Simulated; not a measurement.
**BAs+ (quartet): one geometry, many settings at distance B1–As2 = 1.586 Å**

What do other methods and options give for BAs+ (quartet) at this geometry, and how long do they take?

Computed with an electronic-structure code, Gaussian basis. Level: the settings change from run to run.

19 further runs of the same task are left out: 14 that didn't finish, 5 set aside as unsound or not needed.

### Step 1. The system

The geometry derives from a PBE0/def2-TZVP stationary point (not a proven minimum). One bond is set to the value named and the two fragments are kept rigid. No spin-orbit coupling is included. The filled d shell of As may be among the frozen orbitals whatever the setting's name suggests; the logs give the count.

2 atoms, charge 1, spin multiplicity 4.

Atoms are counted from 1 here; the program's logs count them from 0.

Bond lengths: B1–As2 1.586 Å.

Geometry (Å):

```
B     0.00000    0.00000    0.00000
As    0.00000    0.00000    1.58600
```

### Step 2. HF/cc-pVDZ

File in.yaml:

```yaml
crystal:
  periodic: [false, false, false]
  atoms:
    - {symbol: B, position_ang: [0.000000, 0.000000, 0.000000]}
    - {symbol: As, position_ang: [0.000000, 0.000000, 1.586000]}
basis:
  gaussian: {orbitals: cc-pVDZ}
total_charge: 1
magnetization: {spin_polarized: false, initial_magnetization: 3}
hamiltonian: {xc: hf}
output: {forces: true, orbitals: {seedname: orbitals}}
```

Command:

```sh
$ dft run in.yaml --threads 1 --pin off --events-out ev --progress --plain --max-ram 2393MiB
```

Output:

```text
Functional definition: HF
  name "HF"
  cite "Fock, Z. Phys. 61, 126 (1930) doi:10.1007/BF01340294"
  parent pbe
  exchange = exact_x
  correlation = 0
462 factors; integrals over basis functions are off by at most 1.3e-3 eV
mean field evaluation 1: about -61452.4602 eV, gradient 8.0e0 eV
mean field evaluation 2: about -61452.5489 eV, gradient 8.0e0 eV
mean field evaluation 4: about -61453.5366 eV, gradient 2.0e0 eV
mean field evaluation 8: about -61453.6003 eV, gradient 3.4e-1 eV
mean field evaluation 16: about -61453.6016 eV, gradient 2.5e-5 eV
mean field -61453.60157821 eV, -2258.3782032518 hartree, gradient 2.5e-5 eV, S^2 3.750000; 0 other end points of the search recorded, 0 dependent functions left out
the calculation of the forces begins
reference -61453.60157821 eV, -2258.3782032518 hartree; 20, 17 occupied and 21, 24 virtual orbitals, 462 factors
Total energy: -61453.60157821 eV, -2258.3782032518 hartree
Atom 0 at     0.000000     0.000000     0.000000 Å, force     0.000000    -0.000000   -15.689261 eV/Å
Atom 1 at     0.000000     0.000000     1.586000 Å, force    -0.000000     0.000000    15.689261 eV/Å
Dipole moment:    -0.000000     0.000000    -0.392019 e Å
```

Wall time 0.67 s (1 thread of Arm Neoverse V1, shared host).

### Step 3. NEVPT4(SD)(5,5)/STO-3G

File in.yaml:

```yaml
crystal:
  periodic: [false, false, false]
  atoms:
    - {symbol: B, position_ang: [0.000000, 0.000000, 0.000000]}
    - {symbol: As, position_ang: [0.000000, 0.000000, 1.586000]}
basis:
  gaussian: {orbitals: STO-3G}
total_charge: 1
magnetization: {spin_polarized: false, initial_magnetization: 3}
correlation: {method: fic_nevpt4_sd, electrons: all, active_space: {window: {electrons: 5, orbitals: 5}, states: [{multiplicity: 4, weights: [1, 1, 0.5]}, {multiplicity: 6, weights: [1]}], root: 1}}
```

Same command.

Output, shortened:

```text
Functional definition: HF
  name "HF"
  cite "Fock, Z. Phys. 61, 126 (1930) doi:10.1007/BF01340294"
  parent pbe
[...]
297 factors; integrals over basis functions are off by at most 3.6e-8 eV
[...]
mean field -60770.09802663 eV, -2233.2599110267 hartree, gradient 3.1e-6 eV, S^2 3.750000; 0 other end points of the search recorded, 0 dependent functions left out
reference -60770.09802663 eV, -2233.2599110267 hartree; 20, 17 occupied and 3, 6 virtual orbitals, 297 factors
state -60770.10318884 eV, -2233.2601007343 hartree
state -60769.03674148 eV, -2233.2209095167 hartree
state -60768.15783915 eV, -2233.1886104520 hartree
state -60770.10318884 eV, -2233.2601007343 hartree; corrected -60771.53665127 eV, -2233.3127795072 hartree
state -60769.03674148 eV, -2233.2209095167 hartree; corrected -60770.28660878 eV, -2233.2668412929 hartree
state -60768.15783915 eV, -2233.1886104520 hartree; corrected -60770.18320597 eV, -2233.2630413097 hartree
state -60765.48566456 eV, -2233.0904098469 hartree
state -60765.48566456 eV, -2233.0904098469 hartree; corrected -60766.28577590 eV, -2233.1198133966 hartree
Total energy: -60770.28660878 eV, -2233.2668412929 hartree
```

Wall time 1.1 s (1 thread of Arm Neoverse V1, shared host).

From the report: 8 determinants; active occupations (of the averaged states) 1.29, 1.25, 1.14, 0.99, 0.33.

### Step 4. MP2 on UHF/def2-mTZVP

File in.yaml:

```yaml
crystal:
  periodic: [false, false, false]
  atoms:
    - {symbol: B, position_ang: [0.000000, 0.000000, 0.000000]}
    - {symbol: As, position_ang: [0.000000, 0.000000, 1.586000]}
basis:
  gaussian: {orbitals: def2-mTZVP}
total_charge: 1
magnetization: {spin_polarized: true, initial_magnetization: 3}
correlation: {method: mp2, electrons: outside_noble_gas}
```

Launched as before.

Output:

```text
Functional definition: HF
  name "HF"
  cite "Fock, Z. Phys. 61, 126 (1930) doi:10.1007/BF01340294"
  parent pbe
  exchange = exact_x
  correlation = 0
550 factors; integrals over basis functions are off by at most 8.4e-4 eV
mean field evaluation 1: about -61453.3930 eV, gradient 8.8e0 eV
mean field evaluation 2: about -61453.4057 eV, gradient 8.8e0 eV
mean field evaluation 4: about -61454.3183 eV, gradient 2.4e0 eV
mean field evaluation 8: about -61454.5069 eV, gradient 1.7e-1 eV
mean field -61454.50762175 eV, -2258.4114997379 hartree, gradient 5.6e-6 eV, S^2 3.756445; 0 other end points of the search recorded, 0 dependent functions left out
15 core orbitals not correlated: weight in the atoms' cores, before any rotation towards them, 0.999 or more for the frozen orbitals, at most 0.001 for the correlated occupied ones
reference -61454.50762175 eV, -2258.4114997379 hartree; 5, 2 occupied and 35, 38 virtual orbitals, 550 factors
second order -2.76310943 eV of doubles, -0.00000000 eV of singles
Total energy: -61457.27073118 eV, -2258.5130421367 hartree
```

Wall time 0.63 s (1 thread of Arm Neoverse V1, shared host).

From the report: ⟨S²⟩ of the determinant 3.756 (pure quartet: 3.75).

### Step 5. MRCISD+Q(5,7)/cc-pVDZ

File in.yaml:

```yaml
crystal:
  periodic: [false, false, false]
  atoms:
    - {symbol: B, position_ang: [0.000000, 0.000000, 0.000000]}
    - {symbol: As, position_ang: [0.000000, 0.000000, 1.586000]}
basis:
  gaussian: {orbitals: cc-pVDZ}
total_charge: 1
magnetization: {spin_polarized: false, initial_magnetization: 3}
correlation: {method: fic_mrcisd_q, electrons: outside_noble_gas, active_space: {window: {electrons: 5, orbitals: 7}, states: [{multiplicity: 4, weights: [1, 1]}]}}
```

Same command.

Output, shortened:

```text
Functional definition: HF
  name "HF"
  cite "Fock, Z. Phys. 61, 126 (1930) doi:10.1007/BF01340294"
  parent pbe
[...]
765 factors; integrals over basis functions are off by at most 1.7e-7 eV
[...]
mean field -61453.60164039 eV, -2258.3782055369 hartree, gradient 2.4e-6 eV, S^2 3.750000; 0 other end points of the search recorded, 0 dependent functions left out
reference -61453.60164039 eV, -2258.3782055369 hartree; 20, 17 occupied and 21, 24 virtual orbitals, 765 factors
state -61454.52115609 eV, -2258.4119971157 hartree
state -61452.31018336 eV, -2258.3307453666 hartree
contracted CI cycle   1: correlation 0.00000000 eV, 0.0000000000 hartree, residual 1.06e1 eV
contracted CI cycle   2: correlation -2.25413071 eV, -0.0828377755 hartree, residual 1.89e0 eV
contracted CI cycle   3: correlation -2.32343101 eV, -0.0853845148 hartree, residual 4.72e-1 eV
[...]
state -61454.52115609 eV, -2258.4119971157 hartree; corrected -61456.97767946 eV, -2258.5022726844 hartree
contracted CI cycle   1: correlation 0.00000000 eV, 0.0000000000 hartree, residual 1.08e1 eV
contracted CI cycle   2: correlation -2.40619002 eV, -0.0884258523 hartree, residual 2.11e0 eV
contracted CI cycle   3: correlation -2.50294306 eV, -0.0919814608 hartree, residual 5.20e-1 eV
contracted CI cycle   4: correlation -2.50916003 eV, -0.0922099305 hartree, residual 1.34e-1 eV
contracted CI cycle   5: correlation -2.50962493 eV, -0.0922270152 hartree, residual 4.14e-2 eV
contracted CI cycle   6: correlation -2.50967234 eV, -0.0922287575 hartree, residual 1.27e-2 eV
contracted CI cycle   7: correlation -2.50967620 eV, -0.0922288992 hartree, residual 3.48e-3 eV
contracted CI cycle   8: correlation -2.50967647 eV, -0.0922289092 hartree, residual 9.12e-4 eV
state -61452.31018336 eV, -2258.3307453666 hartree; corrected -61454.98180714 eV, -2258.4289257296 hartree
Total energy: -61455.97974330 eV, -2258.4655992070 hartree
```

Run time: 3.3 s. Hardware: 1 thread of Arm Neoverse V1, shared host.

From the report: 68 determinants; active occupations (of the averaged states) 1.48, 1.44, 0.98, 0.98, 0.07, 0.03, 0.01.

### Step 6. HF/STO-3G

File in.yaml:

```yaml
crystal:
  periodic: [false, false, false]
  atoms:
    - {symbol: B, position_ang: [0.000000, 0.000000, 0.000000]}
    - {symbol: As, position_ang: [0.000000, 0.000000, 1.586000]}
basis:
  gaussian: {orbitals: STO-3G}
total_charge: 1
magnetization: {spin_polarized: true, initial_magnetization: 3}
hamiltonian: {xc: hf}
output: {orbitals: {seedname: orbitals}}
```

The command is unchanged.

Output:

```text
Functional definition: HF
  name "HF"
  cite "Fock, Z. Phys. 61, 126 (1930) doi:10.1007/BF01340294"
  parent pbe
  exchange = exact_x
  correlation = 0
241 factors; integrals over basis functions are off by at most 4.3e-5 eV
mean field evaluation 1: about -60768.9640 eV, gradient 7.4e0 eV
mean field evaluation 2: about -60768.9711 eV, gradient 7.4e0 eV
mean field evaluation 4: about -60770.0076 eV, gradient 1.8e0 eV
mean field evaluation 8: about -60770.1181 eV, gradient 5.1e-3 eV
mean field evaluation 16: about -60770.0581 eV, gradient 7.2e-1 eV
mean field evaluation 32: about -60770.1088 eV, gradient 2.5e-1 eV
mean field -60770.11806590 eV, -2233.2606474562 hartree, gradient 2.5e-5 eV, S^2 3.751458; 0 other end points of the search recorded, 0 dependent functions left out
reference -60770.11806590 eV, -2233.2606474562 hartree; 20, 17 occupied and 3, 6 virtual orbitals, 241 factors
Total energy: -60770.11806590 eV, -2233.2606474562 hartree
```

Run time: 0.15 s. Hardware: 1 thread of Arm Neoverse V1, shared host.

From the report: ⟨S²⟩ of the determinant 3.751 (pure quartet: 3.75).

### Step 7. BCCD(T) on ROHF/cc-pVDZ

File in.yaml:

```yaml
crystal:
  periodic: [false, false, false]
  atoms:
    - {symbol: B, position_ang: [0.000000, 0.000000, 0.000000]}
    - {symbol: As, position_ang: [0.000000, 0.000000, 1.586000]}
basis:
  gaussian: {orbitals: cc-pVDZ, fitting: {mean_field: def2-universal-jkfit}}
total_charge: 1
magnetization: {spin_polarized: false, initial_magnetization: 3}
correlation: {method: bccd_t, electrons: outside_noble_gas}
output: {forces: true}
```

The command is unchanged.

Output, shortened:

```text
Functional definition: HF
  name "HF"
  cite "Fock, Z. Phys. 61, 126 (1930) doi:10.1007/BF01340294"
  parent pbe
[...]
341 factors; integrals over basis functions are off by at most 3.4e-2 eV
[...]
mean field -61453.59994047 eV, -2258.3781430663 hartree, gradient 8.3e-7 eV, S^2 3.750000; 1 other end points of the search recorded, 0 dependent functions left out
determinant -61453.59994047 eV, -2258.3781430663 hartree, with singles and doubles -61456.83409059 eV, -2258.4969958907 hartree
determinant -61451.26608613 eV, -2258.2923755010 hartree, with singles and doubles -61454.73828795 eV, -2258.4199765645 hartree
15 core orbitals not correlated: weight in the atoms' cores, before any rotation towards them, 0.999 or more for the frozen orbitals, at most 0.001 for the correlated occupied ones
reference -61453.59994047 eV, -2258.3781430663 hartree; 5, 2 occupied and 21, 24 virtual orbitals, 341 factors
second order -2.54136151 eV of doubles, -0.03105380 eV of singles
cycle   1  -3.23096529 eV  change    3.2e-3 eV  update   6.5e-3
[...]
cycle  10  -3.22820413 eV  change   -3.3e-7 eV  update   6.7e-7
perturbative correction -0.11592158 eV, -0.0042600394 hartree
[...]
Total energy: -61456.94406618 eV, -2258.5010374193 hartree
Atom 0 at     0.000000     0.000000     0.000000 Å, force    -0.000000    -0.000000   -16.718444 eV/Å
Atom 1 at     0.000000     0.000000     1.586000 Å, force     0.000000     0.000000    16.718444 eV/Å
Dipole moment:    -0.000000    -0.000000    -0.302293 e Å
```

It took 1.7 s on 1 thread of Arm Neoverse V1, shared host.

From the report: correlation -3.3441 eV; largest double amplitude 0.06.

### Step 8. NEVPT4(SD)(3,6)/STO-3G

File in.yaml:

```yaml
crystal:
  periodic: [false, false, false]
  atoms:
    - {symbol: B, position_ang: [0.000000, 0.000000, 0.000000]}
    - {symbol: As, position_ang: [0.000000, 0.000000, 1.586000]}
basis:
  gaussian: {orbitals: STO-3G}
total_charge: 1
magnetization: {spin_polarized: false, initial_magnetization: 3}
correlation: {method: fic_nevpt4_sd, electrons: valence, active_space: {window: {electrons: 3, orbitals: 6}}}
scf: {lower_state_search: off}
```

The command is unchanged.

Output, shortened:

```text
Functional definition: HF
  name "HF"
  cite "Fock, Z. Phys. 61, 126 (1930) doi:10.1007/BF01340294"
  parent pbe
[...]
241 factors; integrals over basis functions are off by at most 4.3e-5 eV
[...]
mean field -60770.09797431 eV, -2233.2599091042 hartree, gradient 3.4e-6 eV, S^2 3.750000; 0 other end points of the search recorded, 0 dependent functions left out
reference -60770.09797431 eV, -2233.2599091042 hartree; 20, 17 occupied and 3, 6 virtual orbitals, 241 factors
state -60770.42419685 eV, -2233.2718975614 hartree
state -60770.42419685 eV, -2233.2718975614 hartree; corrected -60771.51868073 eV, -2233.3121191021 hartree
Total energy: -60771.51868073 eV, -2233.3121191021 hartree
Checks for a lower state left out: stability, starts, cluster_reference, orbital_swaps, neighbouring_geometries, increment
```

Run time: 0.54 s. Hardware: 1 thread of Arm Neoverse V1, shared host.

From the report: 8 determinants; active occupations 1.00, 0.98, 0.98, 0.02, 0.02, 0.00.

### Step 9. CASSCF(3,8)/6-31G

File in.yaml:

```yaml
crystal:
  periodic: [false, false, false]
  atoms:
    - {symbol: B, position_ang: [0.000000, 0.000000, 0.000000]}
    - {symbol: As, position_ang: [0.000000, 0.000000, 1.586000]}
basis:
  gaussian: {orbitals: 6-31G}
total_charge: 1
magnetization: {spin_polarized: false, initial_magnetization: 3}
correlation: {active_space: {window: {electrons: 3, orbitals: 8}}}
```

Same command.

Output:

```text
Functional definition: HF
  name "HF"
  cite "Fock, Z. Phys. 61, 126 (1930) doi:10.1007/BF01340294"
  parent pbe
  exchange = exact_x
  correlation = 0
376 factors; integrals over basis functions are off by at most 2.2e-4 eV
mean field evaluation 1: about -61443.3339 eV, gradient 7.8e0 eV
mean field evaluation 2: about -61443.3837 eV, gradient 7.8e0 eV
mean field evaluation 4: about -61444.3487 eV, gradient 1.7e0 eV
mean field evaluation 8: about -61444.3995 eV, gradient 5.5e-1 eV
mean field -61444.40147010 eV, -2258.0401055149 hartree, gradient 2.4e-6 eV, S^2 3.750000; 0 other end points of the search recorded, 0 dependent functions left out
reference -61444.40147010 eV, -2258.0401055149 hartree; 20, 17 occupied and 18, 21 virtual orbitals, 376 factors
state -61444.76351943 eV, -2258.0534105825 hartree
Total energy: -61444.76351943 eV, -2258.0534105825 hartree
```

It took 3.5 s on 1 thread of Arm Neoverse V1, shared host.

From the report: 56 determinants; active occupations 1.00, 0.98, 0.98, 0.02, 0.02, 0.00, 0.00, 0.00.

### Step 10. CCSD on UHF/cc-pVDZ

File in.yaml:

```yaml
crystal:
  periodic: [false, false, false]
  atoms:
    - {symbol: B, position_ang: [0.000000, 0.000000, 0.000000]}
    - {symbol: As, position_ang: [0.000000, 0.000000, 1.586000]}
basis:
  gaussian: {orbitals: cc-pVDZ}
total_charge: 1
magnetization: {spin_polarized: true, initial_magnetization: 3}
correlation: {method: ccsd, electrons: outside_noble_gas}
output: {forces: true}
```

The command is unchanged.

Output, shortened:

```text
Functional definition: HF
  name "HF"
  cite "Fock, Z. Phys. 61, 126 (1930) doi:10.1007/BF01340294"
  parent pbe
[...]
462 factors; integrals over basis functions are off by at most 1.3e-3 eV
[...]
mean field -61453.65800248 eV, -2258.3802768056 hartree, gradient 2.0e-6 eV, S^2 3.755654; 1 other end points of the search recorded, 0 dependent functions left out
determinant -61453.65800248 eV, -2258.3802768056 hartree, with singles and doubles -61456.84196928 eV, -2258.4972854274 hartree
determinant -61451.37686591 eV, -2258.2964465830 hartree, with singles and doubles -61454.75279251 eV, -2258.4205095972 hartree
15 core orbitals not correlated: weight in the atoms' cores, before any rotation towards them, 0.999 or more for the frozen orbitals, at most 0.001 for the correlated occupied ones
reference -61453.65800248 eV, -2258.3802768056 hartree; 5, 2 occupied and 21, 24 virtual orbitals, 462 factors
second order -2.50734886 eV of doubles, -0.00000000 eV of singles
cycle   1  -3.18390412 eV  change    6.3e-5 eV  update   6.9e-4
[...]
cycle   8  -3.18415259 eV  change    1.1e-6 eV  update   5.9e-7
[...]
Total energy: -61456.84215506 eV, -2258.4972922548 hartree
Atom 0 at     0.000000     0.000000     0.000000 Å, force     0.000000     0.000000   -16.600657 eV/Å
Atom 1 at     0.000000     0.000000     1.586000 Å, force    -0.000000     0.000000    16.600657 eV/Å
Dipole moment:    -0.000000    -0.000000    -0.312625 e Å
```

Wall time 2 s (1 thread of Arm Neoverse V1, shared host).

From the report: ⟨S²⟩ of the determinant 3.756 (pure quartet: 3.75); correlation -3.1842 eV; T1 0.025; largest double amplitude 0.07.

### Step 11. All runs side by side

Where basis and cores are those of an earlier FCI/cc-pVDZ run (-61456.9824 eV), and the state is the same kind, the miss against it is given.

```tsv
level	correlated	functions	energy (eV)	from FCI (meV)	time
HF/cc-pVDZ		41	-61453.6016	3380.8	0.67 s
NEVPT4(SD)(5,5)/STO-3G (excited root 1 of an average)	all	23	-60770.2866		1.1 s
MP2 on UHF/def2-mTZVP	outside noble gas	55	-61457.2707		0.63 s
MRCISD+Q(5,7)/cc-pVDZ (mean of several states)	outside noble gas	41	-61455.9797		3.3 s
HF/STO-3G		23	-60770.1181		0.15 s
BCCD(T) on ROHF/cc-pVDZ	outside noble gas	41	-61456.9441	38.4	1.7 s
NEVPT4(SD)(3,6)/STO-3G	valence	23	-60771.5187		0.54 s
CASSCF(3,8)/6-31G		38	-61444.7635		3.5 s
CCSD on UHF/cc-pVDZ	outside noble gas	41	-61456.8422	140.3	2 s
```

### Step 12. Summary of results

| quantity | value |
| --- | --- |
| runs | 9 |
| quickest | HF/STO-3G, 0.15 s |
| slowest | CASSCF(3,8)/6-31G, 3.5 s |

What this shows: Total energies in different bases, with other cores or another treatment of relativity can't be set against each other. CASSCF(3,8)/6-31G took 23 times as long as HF/STO-3G; the jobs differ in more than the method. Among the correlated runs with a miss given, it spans +38 to +140 meV. Hartree-Fock, CASSCF and CASCI lack dynamic correlation by design.
